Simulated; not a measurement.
**MoRu3: what a guessed cell relaxes into**

The task: take a trial cell of MoRu3 to zero force and stress.

Method: DFT PBE, scalar-relativistic, plane waves, PAW.

### 1 Starting point

Symmetry: Fm-3m, No. 225, cubic system. Conventional cell: a = 5.989 Å, b = 5.989 Å, c = 5.989 Å, α = 90.00°, β = 90.00°, γ = 90.00°. Mo (site symmetry m-3m) is surrounded by 8 Ru at 2.59 Å. Ru (site symmetry -43m) has 4 Mo at 2.59 Å and 4 Ru at 2.59 Å as nearest neighbours. Around Ru (site symmetry m-3m) lie 8 Ru at 2.59 Å.

Coordinates:

```cif
data_structure
_symmetry_space_group_name_H-M 'P 1'
_symmetry_Int_Tables_number 1
_cell_length_a 4.2352
_cell_length_b 4.2352
_cell_length_c 4.2352
_cell_angle_alpha 60.000
_cell_angle_beta 60.000
_cell_angle_gamma 60.000
_cell_volume 53.72
loop_
_atom_site_label
_atom_site_type_symbol
_atom_site_fract_x
_atom_site_fract_y
_atom_site_fract_z
_atom_site_occupancy
Mo1 Mo 0.50000 0.50000 0.50000 1
Ru1 Ru 0.75000 0.75000 0.75000 1
Ru2 Ru 0.25000 0.25000 0.25000 1
Ru3 Ru 0.00000 0.00000 0.00000 1
```

The cell is invented: species swapped into a database cell of V3Re (Fm-3m, No. 225), with Ru on the V sites and Mo on the Re sites. Its size is a rough estimate.

### 2 Probe: one point on a coarse mesh

The input, input.yaml:

```yaml
crystal:
  lattice:
    - [0.0, 2.99474569, 2.99474569]
    - [2.99474569, 0.0, 2.99474569]
    - [2.99474569, 2.99474569, 0.0]
  atoms:
    - { symbol: Mo, position: [0.5, 0.5, 0.5] }
    - { symbol: Ru, position: [0.75, 0.75, 0.75] }
    - { symbol: Ru, position: [0.25, 0.25, 0.25] }
    - { symbol: Ru, position: [0.0, 0.0, 0.0] }
basis:
  ecutwfc: 420
kpoints:
  mp_grid: { grid: [6, 6, 6] }
hamiltonian:
  xc: pbe
scf:
  occupations: { method: gaussian, width: 0.1 }
  lower_state_search: "off"
output:
  forces: true
  stress: true
  eigenvalues: true
```

Run with:

```sh
> dft run input.yaml --threads 1 --pin off --max-ram 2560MiB --backend cpu --events-out ev --progress --plain --runs-dir out
```

The log of the run (excerpt; [...] marks lines left out):

```text
Warning: RAYON_NUM_THREADS=1 ignored (pool sized by the plan → 1); use --threads N
[...]
Pseudopotentials: kind: paw
Pseudopotential: Mo, paw, valence charge 14, recommended cutoff 420 eV (normal), Mo.paw
Pseudopotential: Ru, paw, valence charge 16, recommended cutoff 420 eV (normal), Ru.paw
Functional definition: PBE
[...]
Crystal: 4 atoms, lattice volume = 53.717 Å³
Basis set: ecut = 420 eV, 1067 PW (Γ), exchange–correlation on 60×60×60 points (8 copies of the dense FFT grid, shifted against one another)
Bands: 38, of which v1, the nominal top of the filled ones, is band 31 counted from 1 (30 counted from 0)
Symmetry: 48 space group operations
Space group: Fm-3m (ITA 225), of the structure as read, at distance tolerance 3.8e-5 Å
k-points: 16 of 216
[...]
SCF iter   1: F=—  HF=-22589.950859 eV  |F-HF|=—  |Δ(HF+E_count)|=         —  Δρ=7.48e-3  dr2=4.06e-2  ethr=1.77e-3  ⟨swp⟩=5.2  Hψ=2191  notcnv=0
[...]
SCF iter   6: F=-22589.947103 eV  HF=-22589.947103 eV  |F-HF|=2.88e-9  |Δ(HF+E_count)|=   6.50e-9  Δρ=4.85e-6  dr2=7.19e-9  ethr=1.61e-10  ⟨swp⟩=7.2  Hψ=2072  notcnv=0
[...]
SCF converged after 6 iterations
Free energy (F): -22589.947103 eV
[...]
E sigma→0 (E₀):  -22589.920286 eV
Entropy (-TS):   -0.053634 eV (-13.408 meV/atom)
Fermi energy:    24.321620 eV
[...]
--- Forces (eV/Å), atoms counted from 1 ---
  atom   1  Mo     0.00000000    -0.00000000    -0.00000000
  atom   2  Ru    -0.00000000     0.00000000     0.00000000
  atom   3  Ru    -0.00000000     0.00000000     0.00000000
  atom   4  Ru    -0.00000000     0.00000000    -0.00000000
[...]
--- Stress (GPa, compression-positive) ---
       27.978674       0.000000       0.000000
       -0.000000      27.978674       0.000000
        0.000000      -0.000000      27.978674
  P = ⅓ Tr σ = 27.9787 GPa (279.787 kbar)
--- Band table (eV; the first three rows and the last of 16) ---
[...]
```

Run time: 1.9 s. Hardware: 1 thread of Arm Neoverse V2, shared host; peak memory 0.32 GiB.

From the probe: pressure 28.0 GPa, largest force 0.00 eV/Å, gap on this mesh none (metal). A guess like this is first relaxed loosely on the coarse mesh.

### 3 Rough relaxation on the coarse mesh

Edit input.yaml of step 2 so:

```diff
@@ -23 +23,6 @@
   eigenvalues: true
+relax:
+  adjacent_minimum: "off"
+  f_tol: 0.04
+  max_steps: 70
+  cell: { stress_tol: 0.4 }
```

Run with:

```sh
> dft run input.yaml --threads 1 --pin off --max-ram 2560MiB --backend cpu --events-out ev --progress --plain --runs-dir out
```

The log of the run:

```text
Warning: RAYON_NUM_THREADS=1 ignored (pool sized by the plan → 1); use --threads N
Engine: dft, aarch64-unknown-linux-gnu
[... 4 set-up lines as earlier in the session ...]
  parameter kappa = 0.804
  parameter beta = 0.06672455060314922
  exchange = pbe_x(kappa = kappa, mu = beta*pi^2/3)
  correlation = pbe_c(beta = beta)
Crystal: 4 atoms, lattice volume = 53.717 Å³
Basis set: ecut = 420 eV, 1067 PW (Γ), exchange–correlation on 60×60×60 points (8 copies of the dense FFT grid, shifted against one another)
Bands: 38, of which v1, the nominal top of the filled ones, is band 31 counted from 1 (30 counted from 0)
[... 2 set-up lines as earlier in the session ...]
k-points: 16 of 216
Non-local potential: Mo, projectors of the file, l = 0: 3, l = 1: 2, l = 2: 2, l = 3: 1
Non-local potential: Ru, projectors of the file, l = 0: 3, l = 1: 2, l = 2: 2, l = 3: 1
PAW form: soft (Blöchl's): semilocal exchange-correlation on the pseudo side does not see the compensation charge
PAW one-centre angular grid: Mo, 590 points (default); XC on 64 Gauss nodes
PAW one-centre angular grid: Ru, 590 points (default); XC on 64 Gauss nodes
Initial density: superposition of atomic densities (neutral atoms: chi_scale 0, normalization atom), corrected by the library's trained network
Initial wavefunctions: pseudopotential atomic-orbital guess
Functional: x = pbe(κ = 0.804, μ = 0.2195149727645171), c = pbe(β = 0.06672455060314922)
SCF iter   1: F=—  HF=-22589.950859 eV  |F-HF|=—  |Δ(HF+E_count)|=         —  Δρ=7.48e-3  dr2=4.06e-2  ethr=1.77e-3  ⟨swp⟩=5.2  Hψ=2191  notcnv=0
preconditioner: auto → Kerker (q_TF=auto, 2.794 Å⁻¹)  [metal: Δε(μ)=0.002 eV  Ē_g=5.064 eV  σ=0.100 eV  W_gap=0.01  n_scr=14 (ndim 8)  ℏωp=27.8 eV  f_vac=0.000  D(μ)=10.61/eV (n_scr^D=180)]
SCF iter   2: F=—  HF=-22589.948007 eV  |F-HF|=—  |Δ(HF+E_count)|=   2.85e-3  Δρ=3.83e-3  dr2=1.06e-2  ethr=6.54e-5  ⟨swp⟩=1.7  Hψ=749  notcnv=0
SCF iter   3: F=—  HF=-22589.947115 eV  |F-HF|=—  |Δ(HF+E_count)|=   8.92e-4  Δρ=4.29e-4  dr2=7.90e-5  ethr=1.71e-5  ⟨swp⟩=1.6  Hψ=613  notcnv=0
SCF iter   4: F=—  HF=-22589.947103 eV  |F-HF|=—  |Δ(HF+E_count)|=   1.22e-5  Δρ=7.52e-5  dr2=3.48e-6  ethr=1.27e-7  ⟨swp⟩=2.3  Hψ=1017  notcnv=0
SCF iter   5: F=—  HF=-22589.947103 eV  |F-HF|=—  |Δ(HF+E_count)|=   1.80e-7  Δρ=2.60e-5  dr2=4.45e-7  ethr=5.61e-9  ⟨swp⟩=2.3  Hψ=944  notcnv=0
SCF iter   6: F=-22589.947103 eV  HF=-22589.947103 eV  |F-HF|=2.88e-9  |Δ(HF+E_count)|=   6.50e-9  Δρ=4.85e-6  dr2=7.19e-9  ethr=1.61e-10  ⟨swp⟩=7.2  Hψ=2072  notcnv=0
SCF 1 converged in 6 iterations: F = -22589.947103 eV  dr2 = 7.19e-9
relax step   1: F+E_penalty+E_count = -22589.94710282 eV  Δ(F+E_penalty+E_count) = +0.000e0 eV  max|allowed force component| = 1.850e-17 eV/Å  Δτ_max = 0.0000 Å  P = +27.979 GPa  Ω = 53.717 Å³  (6 SCF iters, dr2 threshold 1.00e-7 eV, accepted)
Crystal: 4 atoms, lattice volume = 61.962 Å³
Basis set: ecut = 420 eV, 1243 PW (Γ), exchange–correlation on 60×60×60 points (8 copies of the dense FFT grid, shifted against one another)
Initial density: handed on by an earlier stage of this run
Initial wavefunctions: those handed on with the density
iter 1 solved again at ethr=5.39e-4 eV; its pass at ethr=3.10e-3 eV (dr2=3.34e-1 eV) is discarded
SCF iter   1: F=—  HF=-22590.181416 eV  |F-HF|=—  |Δ(HF+E_count)|=         —  Δρ=1.83e-2  dr2=3.35e-1  ethr=5.39e-4  ⟨swp⟩=1.1  Hψ=3021  notcnv=0
preconditioner: auto → Kerker (q_TF=auto, 2.729 Å⁻¹)  [metal: Δε(μ)=0.011 eV  Ē_g=4.199 eV  σ=0.100 eV  W_gap=0.06  n_scr=14 (ndim 8)  ℏωp=25.8 eV  f_vac=0.000  D(μ)=13.18/eV (n_scr^D=258)]
SCF iter   2: F=—  HF=-22590.161820 eV  |F-HF|=—  |Δ(HF+E_count)|=   1.96e-2  Δρ=8.97e-3  dr2=7.64e-2  ethr=5.39e-4  ⟨swp⟩=1.0  Hψ=608  notcnv=0
SCF iter   3: F=—  HF=-22590.157057 eV  |F-HF|=—  |Δ(HF+E_count)|=   4.76e-3  Δρ=1.33e-3  dr2=9.52e-4  ethr=1.23e-4  ⟨swp⟩=1.1  Hψ=610  notcnv=0
SCF iter   4: F=—  HF=-22590.157045 eV  |F-HF|=—  |Δ(HF+E_count)|=   1.28e-5  Δρ=1.73e-4  dr2=9.87e-6  ethr=1.54e-6  ⟨swp⟩=2.0  Hψ=712  notcnv=0
SCF iter   5: F=—  HF=-22590.157058 eV  |F-HF|=—  |Δ(HF+E_count)|=   1.36e-5  Δρ=3.80e-5  dr2=6.40e-7  ethr=1.59e-8  ⟨swp⟩=2.2  Hψ=1011  notcnv=0
SCF iter   6: F=-22590.157058 eV  HF=-22590.157058 eV  |F-HF|=4.70e-9  |Δ(HF+E_count)|=   8.55e-8  Δρ=6.28e-6  dr2=1.80e-8  ethr=6.45e-10  ⟨swp⟩=4.4  Hψ=1871  notcnv=0
SCF 2 converged in 6 iterations: F = -22590.157058 eV  dr2 = 1.80e-8
relax step   2: F+E_penalty+E_count = -22590.15705826 eV  Δ(F+E_penalty+E_count) = -2.100e-1 eV  max|allowed force component| = 6.476e-17 eV/Å  Δτ_max = 0.0000 Å  P = -14.207 GPa  Ω = 61.962 Å³  energy of the carried Pulay correction = -3.933e-3 eV  (6 SCF iters, dr2 threshold 4.00e-7 eV, accepted)
Crystal: 4 atoms, lattice volume = 58.917 Å³
Basis set: ecut = 420 eV, 1139 PW (Γ), exchange–correlation on 60×60×60 points (8 copies of the dense FFT grid, shifted against one another)
iter 1 solved again at ethr=5.13e-5 eV; its pass at ethr=3.10e-3 eV (dr2=3.18e-2 eV) is discarded
SCF iter   1: F=—  HF=-22590.323948 eV  |F-HF|=—  |Δ(HF+E_count)|=         —  Δρ=6.14e-3  dr2=3.18e-2  ethr=5.13e-5  ⟨swp⟩=1.8  Hψ=2552  notcnv=0
preconditioner: auto → Kerker (q_TF=auto, 2.752 Å⁻¹)  [metal: Δε(μ)=0.032 eV  Ē_g=4.489 eV  σ=0.100 eV  W_gap=0.18  n_scr=14 (ndim 8)  ℏωp=26.5 eV  f_vac=0.000  D(μ)=11.57/eV (n_scr^D=180)]
SCF iter   2: F=—  HF=-22590.321339 eV  |F-HF|=—  |Δ(HF+E_count)|=   2.61e-3  Δρ=3.01e-3  dr2=7.02e-3  ethr=5.13e-5  ⟨swp⟩=1.0  Hψ=608  notcnv=0
SCF iter   3: F=—  HF=-22590.320793 eV  |F-HF|=—  |Δ(HF+E_count)|=   5.46e-4  Δρ=4.66e-4  dr2=5.78e-5  ethr=1.13e-5  ⟨swp⟩=1.2  Hψ=622  notcnv=0
SCF iter   4: F=—  HF=-22590.320805 eV  |F-HF|=—  |Δ(HF+E_count)|=   1.24e-5  Δρ=5.54e-5  dr2=7.11e-7  ethr=9.33e-8  ⟨swp⟩=2.2  Hψ=1046  notcnv=0
iter 5 did not close the SCF: its close was put off for the readings that it lacked (scf_convergence_deferred on its scf_iter line)
SCF iter   5: F=-22590.320806 eV  HF=-22590.320806 eV  |F-HF|=1.65e-7  |Δ(HF+E_count)|=   4.05e-7  Δρ=1.78e-5  dr2=2.26e-7  ethr=1.15e-9  ⟨swp⟩=2.1  Hψ=1066  notcnv=0
SCF iter   6: F=-22590.320806 eV  HF=-22590.320806 eV  |F-HF|=1.56e-9  |Δ(HF+E_count)|=   1.41e-8  Δρ=2.99e-6  dr2=3.63e-9  ethr=3.65e-10  ⟨swp⟩=2.0  Hψ=1938  notcnv=0
SCF 3 converged in 6 iterations: F = -22590.320806 eV  dr2 = 3.63e-9
relax step   3: F+E_penalty+E_count = -22590.32080582 eV  Δ(F+E_penalty+E_count) = -1.637e-1 eV  max|allowed force component| = 9.946e-17 eV/Å  Δτ_max = 0.0000 Å  P = -2.305 GPa  Ω = 58.917 Å³  energy of the carried Pulay correction = -2.547e-3 eV  (6 SCF iters, dr2 threshold 4.00e-7 eV, accepted)
Crystal: 4 atoms, lattice volume = 58.361 Å³
iter 1 solved again at ethr=1.91e-6 eV; its pass at ethr=3.10e-3 eV (dr2=1.18e-3 eV) is discarded
SCF iter   1: F=—  HF=-22590.324742 eV  |F-HF|=—  |Δ(HF+E_count)|=         —  Δρ=1.14e-3  dr2=1.11e-3  ethr=1.91e-6  ⟨swp⟩=2.0  Hψ=2489  notcnv=0
preconditioner: auto → Kerker (q_TF=auto, 2.756 Å⁻¹)  [metal: Δε(μ)=0.028 eV  Ē_g=4.544 eV  σ=0.100 eV  W_gap=0.16  n_scr=14 (ndim 8)  ℏωp=26.6 eV  f_vac=0.000  D(μ)=11.62/eV (n_scr^D=180)]
SCF iter   2: F=—  HF=-22590.324660 eV  |F-HF|=—  |Δ(HF+E_count)|=   8.19e-5  Δρ=5.58e-4  dr2=2.47e-4  ethr=1.79e-6  ⟨swp⟩=1.0  Hψ=608  notcnv=0
SCF iter   3: F=—  HF=-22590.324647 eV  |F-HF|=—  |Δ(HF+E_count)|=   1.30e-5  Δρ=8.28e-5  dr2=2.14e-6  ethr=3.98e-7  ⟨swp⟩=1.1  Hψ=612  notcnv=0
iter 4 did not close the SCF: its close was put off for the readings that it lacked (scf_convergence_deferred on its scf_iter line)
SCF iter   4: F=-22590.324648 eV  HF=-22590.324648 eV  |F-HF|=3.95e-9  |Δ(HF+E_count)|=   1.70e-7  Δρ=1.02e-5  dr2=3.46e-8  ethr=3.45e-9  ⟨swp⟩=2.7  Hψ=986  notcnv=0
iter 5 did not close the SCF: its close was put off for the readings that it lacked (scf_convergence_deferred on its scf_iter line)
SCF iter   5: F=-22590.324648 eV  HF=-22590.324648 eV  |F-HF|=4.44e-10  |Δ(HF+E_count)|=   9.47e-9  Δρ=1.99e-6  dr2=1.51e-9  ethr=5.58e-11  ⟨swp⟩=2.4  Hψ=1095  notcnv=0
SCF iter   6: F=-22590.324648 eV  HF=-22590.324648 eV  |F-HF|=1.46e-11  |Δ(HF+E_count)|=  1.89e-10  Δρ=3.71e-7  dr2=5.17e-11  ethr=2.43e-12  ⟨swp⟩=1.1  Hψ=1595  notcnv=0
SCF 4 converged in 6 iterations: F = -22590.324648 eV  dr2 = 5.17e-11
relax step   4: F+E_penalty+E_count = -22590.32464765 eV  Δ(F+E_penalty+E_count) = -3.842e-3 eV  max|allowed force component| = 9.483e-17 eV/Å  Δτ_max = 0.0000 Å  P = +0.262 GPa  Ω = 58.361 Å³  energy of the carried Pulay correction = -2.286e-3 eV  (6 SCF iters, dr2 threshold 4.00e-7 eV, accepted)
Initial wavefunctions: pseudopotential atomic-orbital guess (no wavefunctions were taken with the density)
iter 1 solved again at ethr=4.72e-8 eV; its pass at ethr=3.10e-3 eV (dr2=2.93e-5 eV) is discarded
SCF iter   1: F=—  HF=-22590.326302 eV  |F-HF|=—  |Δ(HF+E_count)|=         —  Δρ=3.09e-4  dr2=3.92e-6  ethr=4.72e-8  ⟨swp⟩=3.0  Hψ=3834  notcnv=0
preconditioner: auto → Kerker (q_TF=auto, 2.756 Å⁻¹)  [metal: Δε(μ)=0.027 eV  Ē_g=4.544 eV  σ=0.100 eV  W_gap=0.15  n_scr=14 (ndim 8)  ℏωp=26.6 eV  f_vac=0.000  D(μ)=11.65/eV (n_scr^D=180)]
SCF iter   2: F=—  HF=-22590.326344 eV  |F-HF|=—  |Δ(HF+E_count)|=   4.16e-5  Δρ=1.61e-4  dr2=1.06e-6  ethr=6.32e-9  ⟨swp⟩=1.0  Hψ=608  notcnv=0
SCF iter   3: F=—  HF=-22590.326359 eV  |F-HF|=—  |Δ(HF+E_count)|=   1.54e-5  Δρ=4.20e-6  dr2=2.61e-9  ethr=1.70e-9  ⟨swp⟩=2.9  Hψ=1126  notcnv=0
iter 4 did not close the SCF: its close was put off for the readings that it lacked (scf_convergence_deferred on its scf_iter line)
SCF iter   4: F=-22590.326359 eV  HF=-22590.326359 eV  |F-HF|=5.46e-11  |Δ(HF+E_count)|=   1.97e-9  Δρ=1.01e-6  dr2=2.44e-10  ethr=4.22e-12  ⟨swp⟩=1.5  Hψ=678  notcnv=0
iter 5 did not close the SCF: its close was put off for the readings that it lacked (scf_convergence_deferred on its scf_iter line)
SCF iter   5: F=-22590.326359 eV  HF=-22590.326359 eV  |F-HF|=3.64e-12  |Δ(HF+E_count)|=  6.91e-11  Δρ=1.14e-7  dr2=5.24e-12  ethr=1.00e-12  ⟨swp⟩=1.0  Hψ=608  notcnv=0
SCF iter   6: F=-22590.326359 eV  HF=-22590.326359 eV  |F-HF|=7.28e-12  |Δ(HF+E_count)|=  1.09e-11  Δρ=1.82e-8  dr2=8.03e-14  ethr=1.00e-12  ⟨swp⟩=1.9  Hψ=1577  notcnv=0
SCF 5 converged in 6 iterations: F = -22590.326359 eV  dr2 = 8.03e-14
relax step   5: F+E_penalty+E_count = -22590.32635945 eV  Δ(F+E_penalty+E_count) = -1.712e-3 eV  max|allowed force component| = 9.714e-17 eV/Å  Δτ_max = 0.0000 Å  P = +0.240 GPa  Ω = 58.361 Å³  stress off target by 2.40e-1 GPa  SCF on the basis re-selected at this cell (its energy is not comparable with the rows above)  (6 SCF iters)
basis re-selected at this cell: Δ(F+E_penalty+E_count) = -1.712e-3 eV, ΔP = -0.022 GPa vs the last step (what re-selecting the basis moved, of the pressure what is left beyond the Pulay correction that the steps carried, after the strain that the cell walked since its last selection, with what the two solves' SCF thresholds leave and, on support functions, any second-order correction that the steps lacked; it is no measure of the basis error at this ecutwfc). This SCF's stress stands 2.40e-1 GPa from its target on what of the cell is left free (relax.cell.stress_tol is 4.00e-1 GPa) and its largest allowed force component is 9.71e-17 eV/Å (relax.f_tol is 4.00e-2 eV/Å): within both
SCF converged after 6 iterations
Free energy (F): -22590.326359 eV
Harris-Foulkes:  -22590.326359 eV  (|F-HF|=7.28e-12)
Internal energy: -22590.268090 eV  (E = F + TS)
E sigma→0 (E₀):  -22590.297225 eV
Entropy (-TS):   -0.058269 eV (-14.567 meV/atom)
Fermi energy:    22.001649 eV
--- Per-component energies (eV) ---
  E_band       = -269.878686
  E_kinetic    = 1981.394772
  E_local      = -4761.688027  (includes V_loc(G=0)·N_el)
  E_nonlocal   = 1174.093788
  E_hartree    = 1545.358646
  E_xc         = -753.609759
  E_vxc        = -944.600642  (∫ρ·V_xc dr)
  E_paw        = -13584.078693  (= ΣΔE_a)
  E_vpaw       = -809.795342  (= ΣTr[D̂ρ^β])
  E_aug_tail   = -0.000535  (compensation charges beyond the density's cutoff)
  E_ewald      = -8191.738281
  E_smearing   = -0.058269  (= −TS)
  E_closure    = -0.000000  (closes the sum)
  Σ components = -22590.326359   (vs F -22590.326359, Δ=0.00e0)
--- Forces (eV/Å), atoms counted from 1 ---
  atom   1  Mo     0.00000000    -0.00000000    -0.00000000
  atom   2  Ru    -0.00000000    -0.00000000    -0.00000000
  atom   3  Ru     0.00000000     0.00000000     0.00000000
  atom   4  Ru    -0.00000000     0.00000000    -0.00000000
  max |Σ_I F_I| component: 1.85e-17 eV/Å
--- Stress (GPa, compression-positive) ---
        0.239872       0.000000      -0.000000
        0.000000       0.239872       0.000000
       -0.000000       0.000000       0.239872
  P = ⅓ Tr σ = 0.2399 GPa (2.399 kbar)
--- Band table (eV; the first three rows and the last of 16) ---
  k-point 0: bands = ["-50.9963", "-50.9433", "-50.6069", "-39.2994", "-21.0290", "-21.0290", "-21.0290", "-21.0242", "-21.0242", "-21.0242", "-20.5270", "-20.5270", "-20.5270", "-13.3741", "-13.3741", "-13.3741", "14.3127", "16.0713", "16.0713", "18.4353", "18.4353", "18.4353", "18.6501", "18.6501", "18.6501", "19.5894", "19.5894", "19.5894", "22.0758", "22.0758", "22.3073", "22.3073", "23.8323", "23.8323", "24.3438", "24.3438", "24.3438", "30.9214"]
  k-point 1: bands = ["-50.9904", "-50.9454", "-50.6108", "-39.3000", "-21.0844", "-21.0646", "-21.0646", "-20.9968", "-20.9968", "-20.9571", "-20.5374", "-20.5193", "-20.5193", "-13.3763", "-13.3729", "-13.3729", "14.7532", "16.3639", "16.3639", "17.6914", "18.1607", "18.1607", "18.9076", "18.9076", "19.0730", "19.4442", "19.4442", "20.0254", "21.9803", "21.9803", "22.3038", "22.3038", "22.9292", "23.6345", "23.6345", "24.1034", "24.1034", "29.7666"]
  k-point 2: bands = ["-50.9764", "-50.9512", "-50.6188", "-39.3013", "-21.0960", "-21.0960", "-21.0910", "-20.9815", "-20.9815", "-20.9344", "-20.5516", "-20.5043", "-20.5043", "-13.3797", "-13.3703", "-13.3703", "15.8922", "17.1559", "17.1559", "17.4779", "18.0765", "18.0765", "18.5764", "18.8121", "18.8121", "19.0036", "19.0036", "20.2315", "21.6129", "21.9084", "21.9084", "22.3452", "22.3452", "23.1351", "23.1351", "23.6755", "23.6755", "26.8224"]
  k-point 15: bands = ["-50.9613", "-50.9561", "-50.6291", "-39.3028", "-21.2033", "-21.1507", "-21.0545", "-21.0011", "-20.8913", "-20.8842", "-20.5777", "-20.5023", "-20.4760", "-13.3835", "-13.3669", "-13.3601", "16.4663", "16.5017", "17.2799", "17.3410", "18.1586", "18.1665", "18.7635", "19.1434", "19.1449", "19.2913", "20.4710", "20.7887", "21.1801", "21.2212", "21.7973", "22.0764", "22.6534", "23.2248", "23.8356", "24.0775", "24.4806", "24.5387"]
--- Relaxed structure (4 steps of the walk, 4 accepted, 1 SCFs on fresh bases) ---
  F+E_penalty+E_count = -22590.32635945 eV   max|allowed force component| = 9.714e-17 eV/Å   (the final SCF, on the basis selected at the relaxed cell)
  cell:  # Å, volume = 58.3614 Å³
    - [1.6559959106910665e-34, 3.078685113779126, 3.078685113779126]
    - [3.078685113779126, 1.2547353631005392e-33, 3.078685113779126]
    - [3.078685113779126, 3.078685113779126, -4.553988754400433e-34]
  atoms:
    - { symbol: Mo, position: [0.5, 0.5, 0.5] }
    - { symbol: Ru, position: [0.75, 0.75, 0.75] }
    - { symbol: Ru, position: [0.25, 0.25, 0.25] }
    - { symbol: Ru, position: [-1.1694093824902692e-33, 9.804560068773175e-34, 6.7327331507268645e-34] }
```

Wall time 9.8 s (1 thread of Arm Neoverse V2, shared host); peak memory 0.34 GiB.

Step by step:

```csv
step,E - E(step 1) (eV/cell),largest force component (eV/Å),pressure (GPa),volume (Å³)
1,0.0000,0.0000,27.98,53.72
2,-0.2100,0.0000,-14.21,61.96
3,-0.3737,0.0000,-2.31,58.92
4,-0.3775,0.0000,0.26,58.36
5,-0.3793,0.0000,0.24,58.36
```

Step 1 is the start. Step 5 repeats the geometry before it on a plane-wave basis chosen anew for that cell, so its energy need not be comparable with the rows above.

Lengths and angles in the start's conventional setting:

|  | before | after | change |
| --- | --- | --- | --- |
| a (Å) | 5.989 | 6.157 | +2.8 % |
| b (Å) | 5.989 | 6.157 | +2.8 % |
| c (Å) | 5.989 | 6.157 | +2.8 % |
| volume (Å³/atom) | 13.43 | 14.59 | +8.6 % |
| shortest distance (Å) | 2.594 | 2.666 | +2.8 % |
| space group (0.01 Å) | Fm-3m | Fm-3m | same |

Forces and stress were held to the start's 48 operations: a distortion of lower symmetry was not tested.

[end of part 1 of 2]
